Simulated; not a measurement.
**Pr3Mo: what a guessed cell relaxes into**

Where does this trial cell of Pr3Mo go when cell and atoms are let free?

Program: an electronic-structure code. Level of theory: DFT PBE, scalar-relativistic, plane waves, PAW; 4f electrons in the core of a trivalent norm-conserving potential. These are calculated values, not measurements.

## (1) The starting structure

Symmetry: P4/mmm, No. 123, tetragonal system. Conventional cell: a = 5.563 Å, b = 5.563 Å, c = 4.524 Å, α = 90.00°, β = 90.00°, γ = 90.00°. Pr (site symmetry 4/mmm) is surrounded by 8 Pr at 3.58 Å and 4 Mo at 3.93 Å. Pr (site symmetry mmm) has 8 Pr at 3.58 to 3.93 Å and 4 Mo at 3.58 Å in its first shell of neighbours. Around Mo (site symmetry 4/mmm) lie 12 Pr at 3.58 to 3.93 Å.

Coordinates:

```
Pr Mo
1.0
     5.56280    0.00000    0.00000
     0.00000    5.56280    0.00000
     0.00000    0.00000    4.52372
Pr Mo
3 1
Cartesian
  0.0000 0.0000 0.0000
  2.7814 0.0000 2.2619
  0.0000 2.7814 2.2619
  2.7814 2.7814 0.0000
```

A structure generator made this guess: species swapped into a database cell of TmMg3 (P4/mmm, No. 123), with Mo on the Tm sites and Pr on the Mg sites. The dimensions are guesses.

## (2) Probe: one point on a coarse mesh

Contents of input.yaml:

```yaml
crystal:
  lattice:
    - [5.5628007, 0.0, 0.0]
    - [0.0, 5.5628007, 0.0]
    - [0.0, 0.0, 4.52372003]
  atoms:
    - { symbol: Pr, position: [0.0, 0.0, 0.0] }
    - { symbol: Pr, position: [0.5, 0.0, 0.5] }
    - { symbol: Pr, position: [0.0, 0.5, 0.5] }
    - { symbol: Mo, position: [0.5, 0.5, 0.0] }
basis:
  ecutwfc: 660
kpoints:
  mp_grid: { grid: [4, 4, 4] }
hamiltonian:
  xc: pbe
  pseudopotentials:
    kind: paw
    paw: { Pr: "pseudopotentials/pbe/nc/lanthanide_3plus/Pr.nc.paw" }
scf:
  occupations: { method: gaussian, width: 0.1 }
  lower_state_search: "off"
output:
  forces: true
  stress: true
  eigenvalues: true
```

The run is started by

```console
$ dft run input.yaml --threads 1 --pin off --max-ram 2560MiB --backend cpu --events-out ev --progress --plain --runs-dir out
```

Log, shortened:

```text
Warning: RAYON_NUM_THREADS=1 ignored (pool sized by the plan → 1); use --threads N
Pr: read from a norm-conserving record beside PAW files; such a site has no one-centre terms, and under a hybrid no exact exchange with its core (scaled_semilocal), whatever hamiltonian.pseudopotentials.frozen_core_exchange says
[...]
Pseudopotentials: kind: paw
Pseudopotential: Pr, nc, valence charge 11, recommended cutoff 653.07327 eV (normal), <dir>
Pseudopotential: Mo, paw, valence charge 14, recommended cutoff 420 eV (normal), Mo.paw
Functional definition: PBE
[...]
Crystal: 4 atoms, lattice volume = 139.985 Å³
Basis set: ecut = 660 eV, 5367 PW (Γ), exchange–correlation on 96×96×80 points (8 copies of the dense FFT grid, shifted against one another)
[...]
SCF converged after 13 iterations
Free energy (F): -7960.715608 eV
[...]
E sigma→0 (E₀):  -7960.695618 eV
Entropy (-TS):   -0.039980 eV (-9.995 meV/atom)
Fermi energy:    10.158126 eV
[...]
--- Forces (eV/Å), atoms counted from 1 ---
  atom   1  Pr    -0.00000000     0.00000000     0.00000000
  atom   2  Pr     0.00000000     0.00000000     0.00000000
  atom   3  Pr     0.00000000     0.00000000     0.00000000
  atom   4  Mo     0.00000000    -0.00000000     0.00000000
[...]
--- Stress (GPa, compression-positive) ---
       -7.947995       0.000000       0.000000
        0.000000      -7.947995       0.000000
        0.000000       0.000000      -6.127194
  P = ⅓ Tr σ = -7.3411 GPa (-73.411 kbar)
--- Band table (eV; the first three rows and the last of 18) ---
[...]
```

It took 23 s on 1 thread of AMD EPYC (Zen 3), shared host; peak memory 0.48 GiB.

Read-out: pressure -7.3 GPa, largest force 0.00 eV/Å, gap on this mesh none (metal). A cheap, loose relaxation comes first.

## (3) Rough relaxation on the coarse mesh

Changes to input.yaml since step 2:

```diff
@@ -26 +26,6 @@
   eigenvalues: true
+relax:
+  adjacent_minimum: "off"
+  f_tol: 0.04
+  max_steps: 70
+  cell: { stress_tol: 0.4 }
```

The run is started by

```console
$ dft run input.yaml --threads 1 --pin off --max-ram 2560MiB --backend cpu --events-out ev --progress --plain --runs-dir out
```

Log:

```text
Warning: RAYON_NUM_THREADS=1 ignored (pool sized by the plan → 1); use --threads N
Pr: read from a norm-conserving record beside PAW files; such a site has no one-centre terms, and under a hybrid no exact exchange with its core (scaled_semilocal), whatever hamiltonian.pseudopotentials.frozen_core_exchange says
Engine: dft, x86_64-unknown-linux-gnu
[... 4 set-up lines as earlier in the session ...]
  parameter kappa = 0.804
  parameter beta = 0.06672455060314922
  exchange = pbe_x(kappa = kappa, mu = beta*pi^2/3)
  correlation = pbe_c(beta = beta)
Crystal: 4 atoms, lattice volume = 139.985 Å³
Basis set: ecut = 660 eV, 5367 PW (Γ), exchange–correlation on 96×96×80 points (8 copies of the dense FFT grid, shifted against one another)
Bands: 29, of which v1, the nominal top of the filled ones, is band 24 counted from 1 (23 counted from 0)
Symmetry: 16 space group operations
Space group: P4/mmm (ITA 123), of the structure as read, at distance tolerance 5.2e-5 Å
k-points: 18 of 64
Non-local potential: Pr, projectors of the file, l = 0: 2, l = 1: 2, l = 2: 2, l = 3: 1
Non-local potential: Mo, projectors of the file, l = 0: 3, l = 1: 2, l = 2: 2, l = 3: 1
PAW form: soft (Blöchl's): semilocal exchange-correlation on the pseudo side does not see the compensation charge
PAW one-centre angular grid: Mo, 590 points (default); XC on 64 Gauss nodes
Initial density: superposition of atomic densities (chi_scale 0.1, normalization cell, long waves kept (reshape's long-wave potential 0.00 eV rms))
Initial wavefunctions: pseudopotential atomic-orbital guess
Functional: x = pbe(κ = 0.804, μ = 0.2195149727645171), c = pbe(β = 0.06672455060314922)
SCF iter   1: F=—  HF=-7979.224266 eV  |F-HF|=—  |Δ(HF+E_count)|=         —  Δρ=1.53e-1  dr2=1.28e2  ethr=3.10e-3  ⟨swp⟩=5.4  Hψ=1912  notcnv=0
preconditioner: auto → Kerker (q_TF=auto, 2.275 Å⁻¹)  [metal: Δε(μ)=0.025 eV  Ē_g=2.435 eV  σ=0.100 eV  W_gap=0.14  n_scr=30 (ndim 8)  ℏωp=12.2 eV  f_vac=0.000  D(μ)=8.79/eV (n_scr^D=84)]
SCF iter   2: F=—  HF=-7962.308094 eV  |F-HF|=—  |Δ(HF+E_count)|=    1.69e1  Δρ=8.67e-2  dr2=3.05e1  ethr=3.10e-3  ⟨swp⟩=5.2  Hψ=2331  notcnv=0  defer=9
SCF iter   3: F=—  HF=-7961.661064 eV  |F-HF|=—  |Δ(HF+E_count)|=   6.47e-1  Δρ=5.85e-2  dr2=1.66e1  ethr=3.10e-3  ⟨swp⟩=4.5  Hψ=1566  notcnv=1  defer=7
SCF iter   4: F=—  HF=-7960.712979 eV  |F-HF|=—  |Δ(HF+E_count)|=   9.48e-1  Δρ=9.62e-3  dr2=1.86e-1  ethr=3.10e-3  ⟨swp⟩=3.3  Hψ=959  notcnv=0  defer=5
SCF iter   5: F=—  HF=-7960.763491 eV  |F-HF|=—  |Δ(HF+E_count)|=   5.05e-2  Δρ=1.45e-2  dr2=1.01e0  ethr=3.96e-4  ⟨swp⟩=2.2  Hψ=640  notcnv=0  defer=6  recentre
SCF iter   6: F=—  HF=-7960.715290 eV  |F-HF|=—  |Δ(HF+E_count)|=   4.82e-2  Δρ=1.46e-3  dr2=4.16e-3  ethr=3.96e-4  ⟨swp⟩=2.1  Hψ=657  notcnv=0  defer=6
SCF iter   7: F=—  HF=-7960.715905 eV  |F-HF|=—  |Δ(HF+E_count)|=   6.15e-4  Δρ=1.26e-3  dr2=5.74e-3  ethr=8.84e-6  ⟨swp⟩=3.0  Hψ=986  notcnv=0  defer=6
SCF iter   8: F=—  HF=-7960.715888 eV  |F-HF|=—  |Δ(HF+E_count)|=   1.72e-5  Δρ=1.29e-3  dr2=7.28e-3  ethr=8.84e-6  ⟨swp⟩=1.0  Hψ=516  notcnv=0  defer=6
SCF iter   9: F=—  HF=-7960.715532 eV  |F-HF|=—  |Δ(HF+E_count)|=   3.56e-4  Δρ=3.70e-4  dr2=5.99e-4  ethr=8.84e-6  ⟨swp⟩=1.4  Hψ=531  notcnv=0  defer=6
SCF iter  10: F=—  HF=-7960.715534 eV  |F-HF|=—  |Δ(HF+E_count)|=   1.77e-6  Δρ=8.63e-5  dr2=2.79e-5  ethr=1.27e-6  ⟨swp⟩=2.0  Hψ=585  notcnv=0  defer=6
SCF iter  11: F=—  HF=-7960.715608 eV  |F-HF|=—  |Δ(HF+E_count)|=   7.43e-5  Δρ=1.63e-5  dr2=9.98e-7  ethr=5.93e-8  ⟨swp⟩=1.7  Hψ=565  notcnv=0  defer=6
SCF iter  12: F=—  HF=-7960.715608 eV  |F-HF|=—  |Δ(HF+E_count)|=   5.57e-8  Δρ=6.22e-6  dr2=1.39e-7  ethr=2.12e-9  ⟨swp⟩=2.0  Hψ=814  notcnv=0  defer=6
SCF iter  13: F=-7960.715608 eV  HF=-7960.715608 eV  |F-HF|=3.01e-8  |Δ(HF+E_count)|=   5.96e-9  Δρ=2.90e-6  dr2=3.27e-8  ethr=2.13e-10  ⟨swp⟩=9.5  Hψ=2246  notcnv=0
SCF 1 converged in 13 iterations: F = -7960.715608 eV  dr2 = 3.27e-8
relax step   1: F+E_penalty+E_count = -7960.71560805 eV  Δ(F+E_penalty+E_count) = +0.000e0 eV  max|allowed force component| = 4.654e-29 eV/Å  Δτ_max = 0.0000 Å  P = -7.341 GPa  Ω = 139.985 Å³  (13 SCF iters, dr2 threshold 1.00e-7 eV, accepted)
Crystal: 4 atoms, lattice volume = 122.097 Å³
Basis set: ecut = 660 eV, 4691 PW (Γ), exchange–correlation on 96×96×80 points (8 copies of the dense FFT grid, shifted against one another)
Initial density: handed on by an earlier stage of this run
Initial wavefunctions: those handed on with the density
SCF iter   1: F=—  HF=-7961.790082 eV  |F-HF|=—  |Δ(HF+E_count)|=         —  Δρ=4.28e-2  dr2=7.96e0  ethr=3.10e-3  ⟨swp⟩=8.0  Hψ=2560  notcnv=0
preconditioner: auto → Kerker (q_TF=auto, 2.327 Å⁻¹)  [metal: Δε(μ)=0.019 eV  Ē_g=11.337 eV  σ=0.100 eV  W_gap=0.11  n_scr=26 (ndim 8)  ℏωp=19.2 eV  f_vac=0.000  D(μ)=7.90/eV (n_scr^D=84)]
SCF iter   2: F=—  HF=-7961.357230 eV  |F-HF|=—  |Δ(HF+E_count)|=   4.33e-1  Δρ=1.03e-2  dr2=3.96e-1  ethr=3.10e-3  ⟨swp⟩=2.1  Hψ=714  notcnv=0  defer=2
SCF iter   3: F=—  HF=-7961.340698 eV  |F-HF|=—  |Δ(HF+E_count)|=   1.65e-2  Δρ=2.59e-3  dr2=6.16e-3  ethr=8.43e-4  ⟨swp⟩=1.9  Hψ=578  notcnv=0  defer=5
SCF iter   4: F=—  HF=-7961.341899 eV  |F-HF|=—  |Δ(HF+E_count)|=   1.20e-3  Δρ=9.84e-4  dr2=2.49e-3  ethr=1.31e-5  ⟨swp⟩=2.4  Hψ=895  notcnv=0  defer=5
SCF iter   5: F=—  HF=-7961.341740 eV  |F-HF|=—  |Δ(HF+E_count)|=   1.59e-4  Δρ=3.12e-4  dr2=1.48e-4  ethr=5.30e-6  ⟨swp⟩=1.3  Hψ=521  notcnv=0  defer=5
SCF iter   6: F=—  HF=-7961.341809 eV  |F-HF|=—  |Δ(HF+E_count)|=   6.96e-5  Δρ=5.94e-5  dr2=1.06e-5  ethr=3.16e-7  ⟨swp⟩=2.2  Hψ=780  notcnv=0  defer=5
SCF iter   7: F=—  HF=-7961.341809 eV  |F-HF|=—  |Δ(HF+E_count)|=   3.94e-7  Δρ=1.58e-5  dr2=5.96e-7  ethr=2.25e-8  ⟨swp⟩=2.1  Hψ=667  notcnv=0  defer=5
SCF iter   8: F=-7961.341809 eV  HF=-7961.341809 eV  |F-HF|=3.76e-9  |Δ(HF+E_count)|=   3.21e-8  Δρ=2.15e-6  dr2=7.38e-9  ethr=8.51e-10  ⟨swp⟩=6.6  Hψ=2174  notcnv=0
SCF 2 converged in 8 iterations: F = -7961.341809 eV  dr2 = 7.38e-9
relax step   2: F+E_penalty+E_count = -7961.34180879 eV  Δ(F+E_penalty+E_count) = -6.262e-1 eV  max|allowed force component| = 2.988e-29 eV/Å  Δτ_max = 0.0000 Å  P = -3.117 GPa  Ω = 122.097 Å³  energy of the carried Pulay correction = +3.615e-4 eV  (8 SCF iters, dr2 threshold 4.00e-7 eV, accepted)
Crystal: 4 atoms, lattice volume = 111.410 Å³
Basis set: ecut = 660 eV, 4255 PW (Γ), exchange–correlation on 96×96×80 points (8 copies of the dense FFT grid, shifted against one another)
SCF iter   1: F=—  HF=-7961.592512 eV  |F-HF|=—  |Δ(HF+E_count)|=         —  Δρ=2.75e-2  dr2=2.80e0  ethr=3.10e-3  ⟨swp⟩=7.4  Hψ=2398  notcnv=0
preconditioner: auto → Kerker (q_TF=auto, 2.363 Å⁻¹)  [metal: Δε(μ)=0.038 eV  Ē_g=11.460 eV  σ=0.100 eV  W_gap=0.21  n_scr=26 (ndim 8)  ℏωp=20.2 eV  f_vac=0.000  D(μ)=7.83/eV (n_scr^D=84)]
SCF iter   2: F=—  HF=-7961.435777 eV  |F-HF|=—  |Δ(HF+E_count)|=   1.57e-1  Δρ=8.47e-3  dr2=2.52e-1  ethr=3.10e-3  ⟨swp⟩=1.1  Hψ=668  notcnv=0
SCF iter   3: F=—  HF=-7961.422918 eV  |F-HF|=—  |Δ(HF+E_count)|=   1.29e-2  Δρ=1.79e-3  dr2=2.43e-3  ethr=5.36e-4  ⟨swp⟩=1.9  Hψ=562  notcnv=0  defer=3
SCF iter   4: F=—  HF=-7961.423699 eV  |F-HF|=—  |Δ(HF+E_count)|=   7.81e-4  Δρ=5.50e-4  dr2=7.01e-4  ethr=5.17e-6  ⟨swp⟩=2.2  Hψ=816  notcnv=0  defer=3
SCF iter   5: F=—  HF=-7961.423653 eV  |F-HF|=—  |Δ(HF+E_count)|=   4.58e-5  Δρ=1.18e-4  dr2=1.62e-5  ethr=1.49e-6  ⟨swp⟩=1.4  Hψ=527  notcnv=0  defer=3
SCF iter   6: F=—  HF=-7961.423732 eV  |F-HF|=—  |Δ(HF+E_count)|=   7.87e-5  Δρ=2.52e-5  dr2=7.04e-7  ethr=3.45e-8  ⟨swp⟩=2.1  Hψ=916  notcnv=0  defer=7
SCF iter   7: F=-7961.423732 eV  HF=-7961.423732 eV  |F-HF|=1.67e-8  |Δ(HF+E_count)|=   1.48e-8  Δρ=4.60e-6  dr2=3.52e-8  ethr=8.51e-10  ⟨swp⟩=6.9  Hψ=2314  notcnv=0
SCF 3 converged in 7 iterations: F = -7961.423732 eV  dr2 = 3.52e-8
relax step   3: F+E_penalty+E_count = -7961.42373159 eV  Δ(F+E_penalty+E_count) = -8.192e-2 eV  max|allowed force component| = 9.979e-29 eV/Å  Δτ_max = 0.0000 Å  P = +1.545 GPa  Ω = 111.410 Å³  energy of the carried Pulay correction = +6.017e-4 eV  (7 SCF iters, dr2 threshold 4.00e-7 eV, accepted)
[... 13 lines left out ...]
relax step   4: F+E_penalty+E_count = -7961.44111120 eV  Δ(F+E_penalty+E_count) = -1.738e-2 eV  max|allowed force component| = 1.134e-29 eV/Å  Δτ_max = 0.0000 Å  P = +0.073 GPa  Ω = 114.525 Å³  energy of the carried Pulay correction = +5.293e-4 eV  (8 SCF iters, dr2 threshold 4.00e-7 eV, accepted)
[... 12 lines left out ...]
relax step   5: F+E_penalty+E_count = -7961.44996660 eV  Δ(F+E_penalty+E_count) = -8.855e-3 eV  max|allowed force component| = 1.089e-28 eV/Å  Δτ_max = 0.0000 Å  P = -0.082 GPa  Ω = 115.213 Å³  energy of the carried Pulay correction = +5.132e-4 eV  (6 SCF iters, dr2 threshold 4.00e-7 eV, accepted)
[... 13 lines left out ...]
relax step   6: F+E_penalty+E_count = -7961.46006962 eV  Δ(F+E_penalty+E_count) = -1.010e-2 eV  max|allowed force component| = 6.548e-29 eV/Å  Δτ_max = 0.0000 Å  P = -0.131 GPa  Ω = 115.599 Å³  energy of the carried Pulay correction = +5.040e-4 eV  (6 SCF iters, dr2 threshold 4.00e-7 eV, accepted)
[... 12 lines left out ...]
relax step   7: F+E_penalty+E_count = -7961.47139643 eV  Δ(F+E_penalty+E_count) = -1.133e-2 eV  max|allowed force component| = 2.396e-29 eV/Å  Δτ_max = 0.0000 Å  P = -0.214 GPa  Ω = 115.927 Å³  energy of the carried Pulay correction = +4.951e-4 eV  (6 SCF iters, dr2 threshold 4.00e-7 eV, accepted)
Basis set: ecut = 660 eV, 4503 PW (Γ), exchange–correlation on 90×90×80 points (8 copies of the dense FFT grid, shifted against one another)
Initial wavefunctions: pseudopotential atomic-orbital guess (no wavefunctions were taken with the density)
iter 1 solved again at ethr=2.26e-7 eV; its pass at ethr=3.10e-3 eV (dr2=1.06e-4 eV) is discarded
SCF iter   1: F=—  HF=-7961.470695 eV  |F-HF|=—  |Δ(HF+E_count)|=         —  Δρ=9.65e-5  dr2=5.31e-7  ethr=2.26e-7  ⟨swp⟩=3.7  Hψ=3471  notcnv=0
preconditioner: auto → Kerker (q_TF=auto, 2.347 Å⁻¹)  [metal: Δε(μ)=0.022 eV  Ē_g=11.423 eV  σ=0.100 eV  W_gap=0.13  n_scr=26 (ndim 8)  ℏωp=19.8 eV  f_vac=0.000  D(μ)=6.48/eV (n_scr^D=72)]
SCF iter   2: F=—  HF=-7961.470635 eV  |F-HF|=—  |Δ(HF+E_count)|=   6.02e-5  Δρ=4.99e-5  dr2=1.40e-7  ethr=1.13e-9  ⟨swp⟩=2.1  Hψ=827  notcnv=0
SCF iter   3: F=—  HF=-7961.470638 eV  |F-HF|=—  |Δ(HF+E_count)|=   2.97e-6  Δρ=2.13e-6  dr2=4.67e-9  ethr=2.98e-10  ⟨swp⟩=2.0  Hψ=925  notcnv=0
iter 4 did not close the SCF: its close was put off for the readings that it lacked (scf_convergence_deferred on its scf_iter line)
SCF iter   4: F=-7961.470638 eV  HF=-7961.470638 eV  |F-HF|=2.46e-11  |Δ(HF+E_count)|=   2.08e-9  Δρ=6.09e-7  dr2=4.34e-10  ethr=9.94e-12  ⟨swp⟩=2.2  Hψ=860  notcnv=0
iter 5 did not close the SCF: its close was put off for the readings that it lacked (scf_convergence_deferred on its scf_iter line)
SCF iter   5: F=-7961.470638 eV  HF=-7961.470638 eV  |F-HF|=4.73e-11  |Δ(HF+E_count)|=  1.44e-10  Δρ=1.84e-7  dr2=6.36e-11  ethr=1.00e-12  ⟨swp⟩=2.3  Hψ=812  notcnv=0
SCF iter   6: F=-7961.470638 eV  HF=-7961.470638 eV  |F-HF|=1.82e-12  |Δ(HF+E_count)|=  9.09e-13  Δρ=3.08e-8  dr2=1.76e-12  ethr=1.00e-12  ⟨swp⟩=2.2  Hψ=1541  notcnv=0
SCF 8 converged in 6 iterations: F = -7961.470638 eV  dr2 = 1.76e-12
relax step   8: F+E_penalty+E_count = -7961.47063783 eV  Δ(F+E_penalty+E_count) = +7.586e-4 eV  max|allowed force component| = 1.183e-29 eV/Å  Δτ_max = 0.0000 Å  P = -0.213 GPa  Ω = 115.927 Å³  stress off target by 3.32e-1 GPa  SCF on the basis re-selected at this cell (its energy is not comparable with the rows above)  (6 SCF iters)
basis re-selected at this cell: Δ(F+E_penalty+E_count) = +7.586e-4 eV, ΔP = +0.001 GPa vs the last step (what re-selecting the basis moved, of the pressure what is left beyond the Pulay correction that the steps carried, after the strain that the cell walked since its last selection, with what the two solves' SCF thresholds leave and, on support functions, any second-order correction that the steps lacked; it is no measure of the basis error at this ecutwfc). The dense FFT grid was sized anew with the basis: this SCF ran on 45×45×40 points, the steps before it on 48×48×40, so part of this shift can come from that change (see relax.cell in the input reference). This SCF's stress stands 3.32e-1 GPa from its target on what of the cell is left free (relax.cell.stress_tol is 4.00e-1 GPa) and its largest allowed force component is 1.18e-29 eV/Å (relax.f_tol is 4.00e-2 eV/Å): within both
SCF converged after 6 iterations
Free energy (F): -7961.470638 eV
Harris-Foulkes:  -7961.470638 eV  (|F-HF|=1.82e-12)
Internal energy: -7961.438256 eV  (E = F + TS)
E sigma→0 (E₀):  -7961.454447 eV
Entropy (-TS):   -0.032382 eV (-8.095 meV/atom)
Fermi energy:    12.854895 eV
--- Per-component energies (eV) ---
  E_band       = -287.545972
  E_kinetic    = 1143.257792
  E_local      = -2317.151108  (includes V_loc(G=0)·N_el)
  E_nonlocal   = 333.393868
  E_hartree    = 724.001734
  E_xc         = -882.090413
  E_vxc        = -750.453037  (∫ρ·V_xc dr)
  E_paw        = -3201.754271  (= ΣΔE_a)
  E_vpaw       = -144.596951  (= ΣTr[D̂ρ^β])
  E_aug_tail   = -0.000003  (compensation charges beyond the density's cutoff)
  E_ewald      = -3761.095855
  E_smearing   = -0.032382  (= −TS)
  E_closure    = -0.000000  (closes the sum)
  Σ components = -7961.470638   (vs F -7961.470638, Δ=0.00e0)
--- Forces (eV/Å), atoms counted from 1 ---
  atom   1  Pr    -0.00000000    -0.00000000     0.00000000
  atom   2  Pr     0.00000000    -0.00000000     0.00000000
  atom   3  Pr     0.00000000    -0.00000000     0.00000000
  atom   4  Mo     0.00000000    -0.00000000    -0.00000000
  max |Σ_I F_I| component: 3.08e-29 eV/Å
--- Stress (GPa, compression-positive) ---
       -0.153306      -0.000000      -0.000000
        0.000000      -0.153306      -0.000000
       -0.000000      -0.000000      -0.332198
  P = ⅓ Tr σ = -0.2129 GPa (-2.129 kbar)
--- Band table (eV; the first three rows and the last of 18) ---
  k-point 0: bands = ["-47.6523", "-23.4752", "-23.1581", "-23.1509", "-21.7469", "-21.7013", "-21.7013", "-6.0222", "-6.0222", "-6.0200", "-5.0974", "-5.0842", "-5.0842", "-4.7086", "-4.6972", "-4.6972", "8.6309", "9.8108", "10.4240", "10.4446", "10.7970", "10.8844", "10.8844", "13.4665", "13.4665", "13.7858", "15.0798", "15.4004", "16.5344"]
  k-point 1: bands = ["-47.6523", "-23.4312", "-23.2061", "-23.1499", "-21.7439", "-21.7012", "-21.7012", "-5.9067", "-5.9067", "-5.8750", "-5.1494", "-5.1494", "-5.1325", "-4.9539", "-4.7838", "-4.7838", "9.3129", "10.4368", "10.7975", "11.0029", "11.1132", "11.3955", "11.3955", "13.2186", "13.7579", "13.7579", "14.3983", "14.9899", "14.9899"]
  k-point 2: bands = ["-47.6523", "-23.3373", "-23.3040", "-23.1489", "-21.7409", "-21.7010", "-21.7010", "-5.7319", "-5.7319", "-5.5163", "-5.4099", "-5.2922", "-5.2922", "-5.1671", "-4.8516", "-4.8516", "10.5895", "10.7886", "11.5234", "11.7205", "11.7860", "12.3068", "12.5630", "12.5630", "12.9184", "12.9184", "13.1556", "15.0059", "15.0059"]
  k-point 17: bands = ["-47.6522", "-23.3012", "-23.2384", "-23.2384", "-21.7490", "-21.7024", "-21.7024", "-6.5770", "-5.8842", "-5.8842", "-5.7352", "-4.8548", "-4.7724", "-4.6664", "-4.6341", "-4.6341", "9.7616", "10.6456", "10.6456", "10.6672", "12.6386", "12.8397", "13.1208", "13.1208", "13.5213", "13.9742", "14.4460", "14.4460", "14.9116"]
--- Relaxed structure (7 steps of the walk, 7 accepted, 1 SCFs on fresh bases) ---
  F+E_penalty+E_count = -7961.47063783 eV   max|allowed force component| = 1.183e-29 eV/Å   (the final SCF, on the basis selected at the relaxed cell)
  cell:  # Å, volume = 115.9267 Å³
    - [4.943066183208742, -2.2696859262203042e-33, 0.0]
    - [-2.2696859262203042e-33, 4.943066183208742, 0.0]
    - [0.0, 0.0, 4.744501351733848]
  atoms:
    - { symbol: Pr, position: [8.638491949139058e-35, -1.210403177217919e-35, 0.0] }
    - { symbol: Pr, position: [0.5, -5.342002849174069e-36, 0.5000000000000001] }
    - { symbol: Pr, position: [2.3092328772062508e-35, 0.5, 0.5000000000000001] }
    - { symbol: Mo, position: [0.5, 0.5, 0.0] }
```

It took 2.5 min on 1 thread of AMD EPYC (Zen 3), shared host; peak memory 0.5 GiB.

The steps of the relaxation:

```csv
step,energy from step 1 (eV/cell),largest force component (eV/Å),pressure (GPa),volume (Å³)
1,0.0000,0.0000,-7.34,139.99
2,-0.6262,0.0000,-3.12,122.10
3,-0.7081,0.0000,1.54,111.41
4,-0.7255,0.0000,0.07,114.52
5,-0.7344,0.0000,-0.08,115.21
6,-0.7445,0.0000,-0.13,115.60
7,-0.7558,0.0000,-0.21,115.93
8,-0.7550,0.0000,-0.21,115.93
```

Step 1 is the start. Step 8 repeats the geometry before it on a plane-wave basis chosen anew for that cell, so its energy need not be comparable with the rows above.

|  | before | after | change |
| --- | --- | --- | --- |
| a (Å) | 5.563 | 4.943 | -11.1 % |
| b (Å) | 5.563 | 4.943 | -11.1 % |
| c (Å) | 4.524 | 4.745 | +4.9 % |
| volume (Å³/atom) | 35.00 | 28.98 | -17.2 % |
| shortest distance (Å) | 3.585 | 3.426 | -4.4 % |
| space group (0.01 Å) | P4/mmm | P4/mmm | same |

The run keeps the 16 symmetry operations of the start, so it could not have lowered the symmetry.

(Continued in part 2 of 4.)
